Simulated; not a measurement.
# C2H8GeSe: single points with varied inputs, part 2 of 2

Gaussian basis; the settings change from run to run. Earlier steps stand in the parts before.

## Step 7: HSE06/STO-3G

Set apart from the defaults: atoms shaken by 0.08 Å, D3(BJ) with three-body dispersion.

Contents of in.yaml:

```yaml
crystal:
  periodic: [false, false, false]
  atoms:
    - {symbol: C, position_ang: [-1.387769, 1.292660, 0.041555]}
    - {symbol: Ge, position_ang: [-0.428159, 0.146674, 1.313721]}
    - {symbol: Se, position_ang: [1.792145, -0.207249, 0.453192]}
    - {symbol: C, position_ang: [1.328434, -1.037111, -1.346945]}
    - {symbol: H, position_ang: [-1.527887, 0.814692, -0.831421]}
    - {symbol: H, position_ang: [-2.391830, 1.350842, 0.558498]}
    - {symbol: H, position_ang: [-1.129444, 2.249760, 0.222425]}
    - {symbol: H, position_ang: [-1.057963, -1.435306, 1.363697]}
    - {symbol: H, position_ang: [-0.065424, 0.586643, 2.757850]}
    - {symbol: H, position_ang: [2.438599, -1.341663, -1.681794]}
    - {symbol: H, position_ang: [1.004342, -1.963603, -0.707798]}
    - {symbol: H, position_ang: [0.821973, -0.523828, -1.700388]}
basis:
  gaussian: {orbitals: STO-3G}
hamiltonian: {xc: {name: HSE06}, dispersion: d3bjatm}
```

Launch:

```sh
$ dft run in.yaml --threads 2 --pin off --events-out ev --progress --plain --max-ram 20480MiB --backend cpu
```

Output (excerpt; [...] marks lines left out):

```text
Functional definition: HSE06
  name "HSE06"
  cite "Heyd, Scuseria & Ernzerhof, J. Chem. Phys. 118, 8207 (2003) doi:10.1063/1.1564060"
  cite "Krukau, Vydrov, Izmaylov & Scuseria, J. Chem. Phys. 125, 224106 (2006) doi:10.1063/1.2404663"
  cite "Heyd & Scuseria, J. Chem. Phys. 120, 7274 (2004) doi:10.1063/1.1668634"
  cite "Ernzerhof & Perdew, J. Chem. Phys. 109, 3313 (1998) doi:10.1063/1.476928"
  cite "Perdew, Burke & Ernzerhof, Phys. Rev. Lett. 77, 3865 (1996) doi:10.1103/PhysRevLett.77.3865"
  parent pbe
[...]
  # The whole range is PBE's own exchange, as in plane waves. The composition of these papers is wPBEh.
[...]
609 factors; integrals over basis functions are off by at most 3.0e-5 eV
83 factors; integrals over basis functions are off by at most 1.9e-7 eV
[...]
mean field -122650.37467776 eV, -4507.3181339977 hartree, gradient 4.4e-5 eV, S^2 0.000000; 0 other end points of the search recorded, 0 dependent functions left out
reference -122650.37470391 eV, -4507.3181349588 hartree; 43, 43 occupied and 11, 11 virtual orbitals, 609 factors
Total energy: -122650.57866525 eV, -4507.3256303999 hartree
```

Run time: 1.6 s. Hardware: 2 threads, shared host.

## Step 8: LC-wPBE/aug-cc-pVTZ

Options: atoms shaken by 0.08 Å.

Contents of in.yaml:

```yaml
crystal:
  periodic: [false, false, false]
  atoms:
    - {symbol: C, position_ang: [-1.335937, 1.175972, 0.107520]}
    - {symbol: Ge, position_ang: [-0.225795, 0.006556, 1.350784]}
    - {symbol: Se, position_ang: [1.958867, -0.182379, 0.505651]}
    - {symbol: C, position_ang: [1.427311, -1.065537, -1.108554]}
    - {symbol: H, position_ang: [-1.458532, 0.766084, -0.717801]}
    - {symbol: H, position_ang: [-2.325128, 1.327278, 0.494050]}
    - {symbol: H, position_ang: [-0.927793, 2.101468, 0.202728]}
    - {symbol: H, position_ang: [-0.906007, -1.438878, 1.404107]}
    - {symbol: H, position_ang: [-0.154972, 0.659587, 2.765011]}
    - {symbol: H, position_ang: [2.503786, -1.215599, -1.664311]}
    - {symbol: H, position_ang: [0.918144, -2.087465, -1.103758]}
    - {symbol: H, position_ang: [0.924866, -0.376723, -1.900313]}
basis:
  gaussian: {orbitals: aug-cc-pVTZ}
hamiltonian: {xc: {name: LC-wPBE}}
output: {forces: true}
```

Launch:

```sh
$ dft run in.yaml --threads 2 --pin off --events-out ev --progress --plain --max-ram 20480MiB --backend cuda --devices 0, --max-vram 18GiB
```

Output (excerpt; [...] marks lines left out):

```text
Functional definition: LC-wPBE
  name "LC-wPBE"
  cite "Vydrov & Scuseria, J. Chem. Phys. 125, 234109 (2006) doi:10.1063/1.2409292"
  cite "Heyd & Scuseria, J. Chem. Phys. 120, 7274 (2004) doi:10.1063/1.1668634"
  cite "Ernzerhof & Perdew, J. Chem. Phys. 109, 3313 (1998) doi:10.1063/1.476928"
  cite "Perdew, Burke & Ernzerhof, Phys. Rev. Lett. 77, 3865 (1996) doi:10.1103/PhysRevLett.77.3865"
  parent pbe
[...]
1776 factors; their error is unknown
889 factors; integrals over basis functions are off by at most 2.8e-5 eV
[...]
mean field -124057.30037632 eV, -4559.0216997715 hartree, gradient 3.6e-5 eV, S^2 0.000000; 0 other end points of the search recorded, 0 dependent functions left out
[...]
reference -124057.30037634 eV, -4559.0216997719 hartree; 43, 43 occupied and 351, 351 virtual orbitals, 1776 factors
Total energy: -124057.30037634 eV, -4559.0216997719 hartree
[...]
Atom 2 at     1.958867    -0.182379     0.505651 Å, force    -0.753315    -0.142414     0.351828 eV/Å
Atom 3 at     1.427311    -1.065537    -1.108554 Å, force     1.978392    -0.378819    -4.000217 eV/Å
Atom 4 at    -1.458532     0.766084    -0.717801 Å, force    -0.436333    -3.299466    -7.973861 eV/Å
Atom 5 at    -2.325128     1.327278     0.494050 Å, force    -0.644279    -0.312096     0.651500 eV/Å
Atom 6 at    -0.927793     2.101468     0.202728 Å, force     1.557575     2.675932    -0.669762 eV/Å
Atom 7 at    -0.906007    -1.438878     1.404107 Å, force     0.564915     0.900666     0.056824 eV/Å
Atom 8 at    -0.154972     0.659587     2.765011 Å, force     0.013182    -0.302513    -0.502195 eV/Å
Atom 9 at     2.503786    -1.215599    -1.664311 Å, force    -2.656264     0.009613     1.410837 eV/Å
Atom 10 at     0.918144    -2.087465    -1.103758 Å, force     0.682052     1.571136     0.495852 eV/Å
Atom 11 at     0.924866    -0.376723    -1.900313 Å, force     0.471131    -1.117788     1.789491 eV/Å
Dipole moment:    -0.251715    -0.002101    -0.198764 e Å
```

It took 3.5 s on 1 × H100 (card shared with other runs) with 2 threads, shared host; peak host memory 1 GiB.

Largest force 8.835 eV/Å, dipole 1.54 D.

## Step 9: PBE/6-31G

This run has charge +1, multiplicity 2, D3(BJ) dispersion, high accuracy.

Contents of in.yaml:

```yaml
crystal:
  periodic: [false, false, false]
  atoms:
    - {symbol: C, position_ang: [-1.376636, 1.214166, 0.152272]}
    - {symbol: Ge, position_ang: [-0.281946, 0.060916, 1.284693]}
    - {symbol: Se, position_ang: [1.908994, -0.122500, 0.450894]}
    - {symbol: C, position_ang: [1.451584, -1.068935, -1.199424]}
    - {symbol: H, position_ang: [-1.443716, 0.802102, -0.855380]}
    - {symbol: H, position_ang: [-2.385003, 1.294407, 0.562844]}
    - {symbol: H, position_ang: [-0.931800, 2.207879, 0.097635]}
    - {symbol: H, position_ang: [-0.898929, -1.351848, 1.355928]}
    - {symbol: H, position_ang: [-0.136324, 0.642523, 2.701085]}
    - {symbol: H, position_ang: [2.393630, -1.292416, -1.697452]}
    - {symbol: H, position_ang: [0.934512, -1.999429, -0.971101]}
    - {symbol: H, position_ang: [0.842635, -0.441965, -1.847893]}
basis:
  gaussian: {orbitals: 6-31G}
total_charge: 1
magnetization: {spin_polarized: true, initial_magnetization: 1}
hamiltonian: {xc: {name: PBE}, dispersion: d3bj}
accuracy: high
```

Launch:

```sh
$ dft run in.yaml --threads 2 --pin off --events-out ev --progress --plain --max-ram 20480MiB --backend cpu
```

Output:

```text
Functional definition: PBE
  name "PBE"
  cite "Perdew, Burke & Ernzerhof, Phys. Rev. Lett. 77, 3865 (1996) doi:10.1103/PhysRevLett.77.3865"
  parent pbe
  parameter kappa = 0.804
  parameter beta = 0.06672455060314922
  exchange = pbe_x(kappa = kappa, mu = beta*pi^2/3)
  correlation = pbe_c(beta = beta)
1995 factors; integrals over basis functions are off by at most 1.6e-8 eV
mean field evaluation 1: about -124006.1085 eV, gradient 5.8e1 eV
mean field evaluation 2: about -123962.7243 eV, gradient 8.9e1 eV
mean field evaluation 4: about -124022.4053 eV, gradient 1.0e1 eV
mean field evaluation 8: about -124022.9675 eV, gradient 3.6e-1 eV
mean field evaluation 16: about -124022.9683 eV, gradient 5.4e-5 eV
mean field evaluation 32: about -124022.5181 eV, gradient 7.2e0 eV
mean field -124022.96832403 eV, -4557.7600201209 hartree, gradient 2.1e-8 eV, S^2 0.751681; 3 other end points of the search recorded, 0 dependent functions left out
reference -124022.96832781 eV, -4557.7600202599 hartree; 43, 42 occupied and 49, 50 virtual orbitals, 1995 factors
Total energy: -124023.24113712 eV, -4557.7700458170 hartree
```

Wall time 9 s (2 threads, shared host); peak memory 0.36 GiB.

⟨S²⟩ 0.752.

## Step 10: r2SCAN/6-31G

Options: multiplicity 3, atoms shaken by 0.08 Å, finite nuclei, D3(BJ) with three-body dispersion.

Contents of in.yaml:

```yaml
crystal:
  periodic: [false, false, false]
  atoms:
    - {symbol: C, position_ang: [-1.272257, 1.211626, 0.079493]}
    - {symbol: Ge, position_ang: [-0.281029, -0.086593, 1.398356]}
    - {symbol: Se, position_ang: [1.947086, -0.119855, 0.298691]}
    - {symbol: C, position_ang: [1.557931, -0.980002, -1.162141]}
    - {symbol: H, position_ang: [-1.528957, 0.844151, -0.784779]}
    - {symbol: H, position_ang: [-2.216129, 1.116173, 0.566273]}
    - {symbol: H, position_ang: [-0.876326, 2.391225, 0.098319]}
    - {symbol: H, position_ang: [-0.908282, -1.315424, 1.398259]}
    - {symbol: H, position_ang: [-0.123533, 0.615241, 2.745615]}
    - {symbol: H, position_ang: [2.389165, -1.616203, -1.675489]}
    - {symbol: H, position_ang: [0.823166, -2.041464, -0.778153]}
    - {symbol: H, position_ang: [0.826963, -0.469109, -1.910748]}
basis:
  gaussian: {orbitals: 6-31G, nuclear_model: gaussian}
magnetization: {spin_polarized: true, initial_magnetization: 2}
hamiltonian: {xc: {name: r2SCAN}, dispersion: d3bjatm}
output: {forces: true}
```

The command is unchanged.

Output (excerpt; [...] marks lines left out):

```text
Functional definition: r2SCAN
  name "r2SCAN"
  cite "Furness, Kaplan, Ning, Perdew & Sun, J. Phys. Chem. Lett. 11, 8208 (2020) doi:10.1021/acs.jpclett.0c02405"
  cite "Furness, Kaplan, Ning, Perdew & Sun, J. Phys. Chem. Lett. 11, 9248 (2020) doi:10.1021/acs.jpclett.0c03077"
  parent r2scan
[...]
1348 factors; their error is unknown
[...]
mean field -124043.00660606 eV, -4558.4964134029 hartree, gradient 3.6e-5 eV, S^2 2.006456; 2 other end points of the search recorded, 0 dependent functions left out
[...]
reference -124043.00662092 eV, -4558.4964139492 hartree; 44, 42 occupied and 48, 50 virtual orbitals, 1348 factors
Total energy: -124043.08648941 eV, -4558.4993490618 hartree
Atom 0 at    -1.272257     1.211626     0.079493 Å, force     2.652065     3.794935     5.960117 eV/Å
Atom 1 at    -0.281029    -0.086593     1.398356 Å, force    -0.733584     3.370255     0.002858 eV/Å
Atom 2 at     1.947086    -0.119855     0.298691 Å, force     4.266620     3.111235     2.549634 eV/Å
Atom 3 at     1.557931    -0.980002    -1.162141 Å, force    -2.445429    -5.986524    -4.928720 eV/Å
Atom 4 at    -1.528957     0.844151    -0.784779 Å, force    -0.261235    -2.047874    -5.806150 eV/Å
Atom 5 at    -2.216129     1.116173     0.566273 Å, force    -1.100963     0.879917     1.040728 eV/Å
Atom 6 at    -0.876326     2.391225     0.098319 Å, force    -1.063146    -3.461889    -0.157934 eV/Å
Atom 7 at    -0.908282    -1.315424     1.398259 Å, force    -2.174719    -2.964067     0.231163 eV/Å
Atom 8 at    -0.123533     0.615241     2.745615 Å, force    -0.199709     0.055209     0.114326 eV/Å
Atom 9 at     2.389165    -1.616203    -1.675489 Å, force    -1.233550     1.823154     0.576706 eV/Å
Atom 10 at     0.823166    -2.041464    -0.778153 Å, force     0.917975     2.235444    -0.737285 eV/Å
Atom 11 at     0.826963    -0.469109    -1.910748 Å, force     1.375674    -0.809796     1.154557 eV/Å
Dipole moment:     0.154815    -0.089949    -0.479285 e Å
```

Wall time 8.5 s (2 threads, shared host); peak memory 0.27 GiB.

Largest force 8.131 eV/Å, dipole 2.46 D, ⟨S²⟩ 2.006.

## Step 11: All runs side by side

| level | charge | multiplicity | geometry | functions | energy (eV) | time |
| --- | --- | --- | --- | --- | --- | --- |
| r2SCAN0/aug-pcseg-2 | 0 | 1 | relaxed | 394 | -124073.036 | 4 s |
| B3LYP5/def2-mTZVP | 0 | 1 | relaxed | 134 | -124066.912 | 7 s |
| B2PLYP/def2-SVP | 0 | 1 | relaxed | 132 | -124032.645 | 13 s |
| BHLYP/def2-mTZVP | 0 | 1 | relaxed | 134 | -124071.547 | 1.7 s |
| HSE06/cc-pVTZ-DK | 1 | 2 | relaxed | 258 | -125413.550 | 63 s |
| HSE06/STO-3G | 0 | 1 | shaken | 54 | -122650.579 | 1.6 s |
| LC-wPBE/aug-cc-pVTZ | 0 | 1 | shaken | 394 | -124057.300 | 3.5 s |
| PBE/6-31G | 1 | 2 | relaxed | 92 | -124023.241 | 9 s |
| r2SCAN/6-31G | 0 | 3 | shaken | 92 | -124043.086 | 8.5 s |

## Step 12: What came out

This closing draws on all 2 parts.

| quantity | value |
| --- | --- |
| runs | 9 |
| quickest | HSE06/STO-3G, 1.6 s |
| slowest | HSE06/cc-pVTZ-DK, 63 s |
| spread of total energies, same state and geometry | 40.4 eV |
| dipole, same state and geometry | 1.79 to 1.93 D |

In words: Run time spans a factor of 39, from HSE06/STO-3G to HSE06/cc-pVTZ-DK. The jobs differ in tasks and options as well as level. The totals spread over 40 eV; they can't be compared across methods or bases. At the PBE0-D4/def2-TZVP geometry and in the same state, runs without warnings or point charges leave forces up to 0.54 eV/Å (B3LYP5/def2-mTZVP), against 8.8 eV/Å where the atoms were moved. At that geometry and state the dipole changes by 7 % between the lowest and highest value.

Hardware used for the timed runs behind this: 2 threads (processor not recorded), plus one NVIDIA H100 GPU for 2 of the runs. Some GPUs were shared with other jobs. The program was a development build.
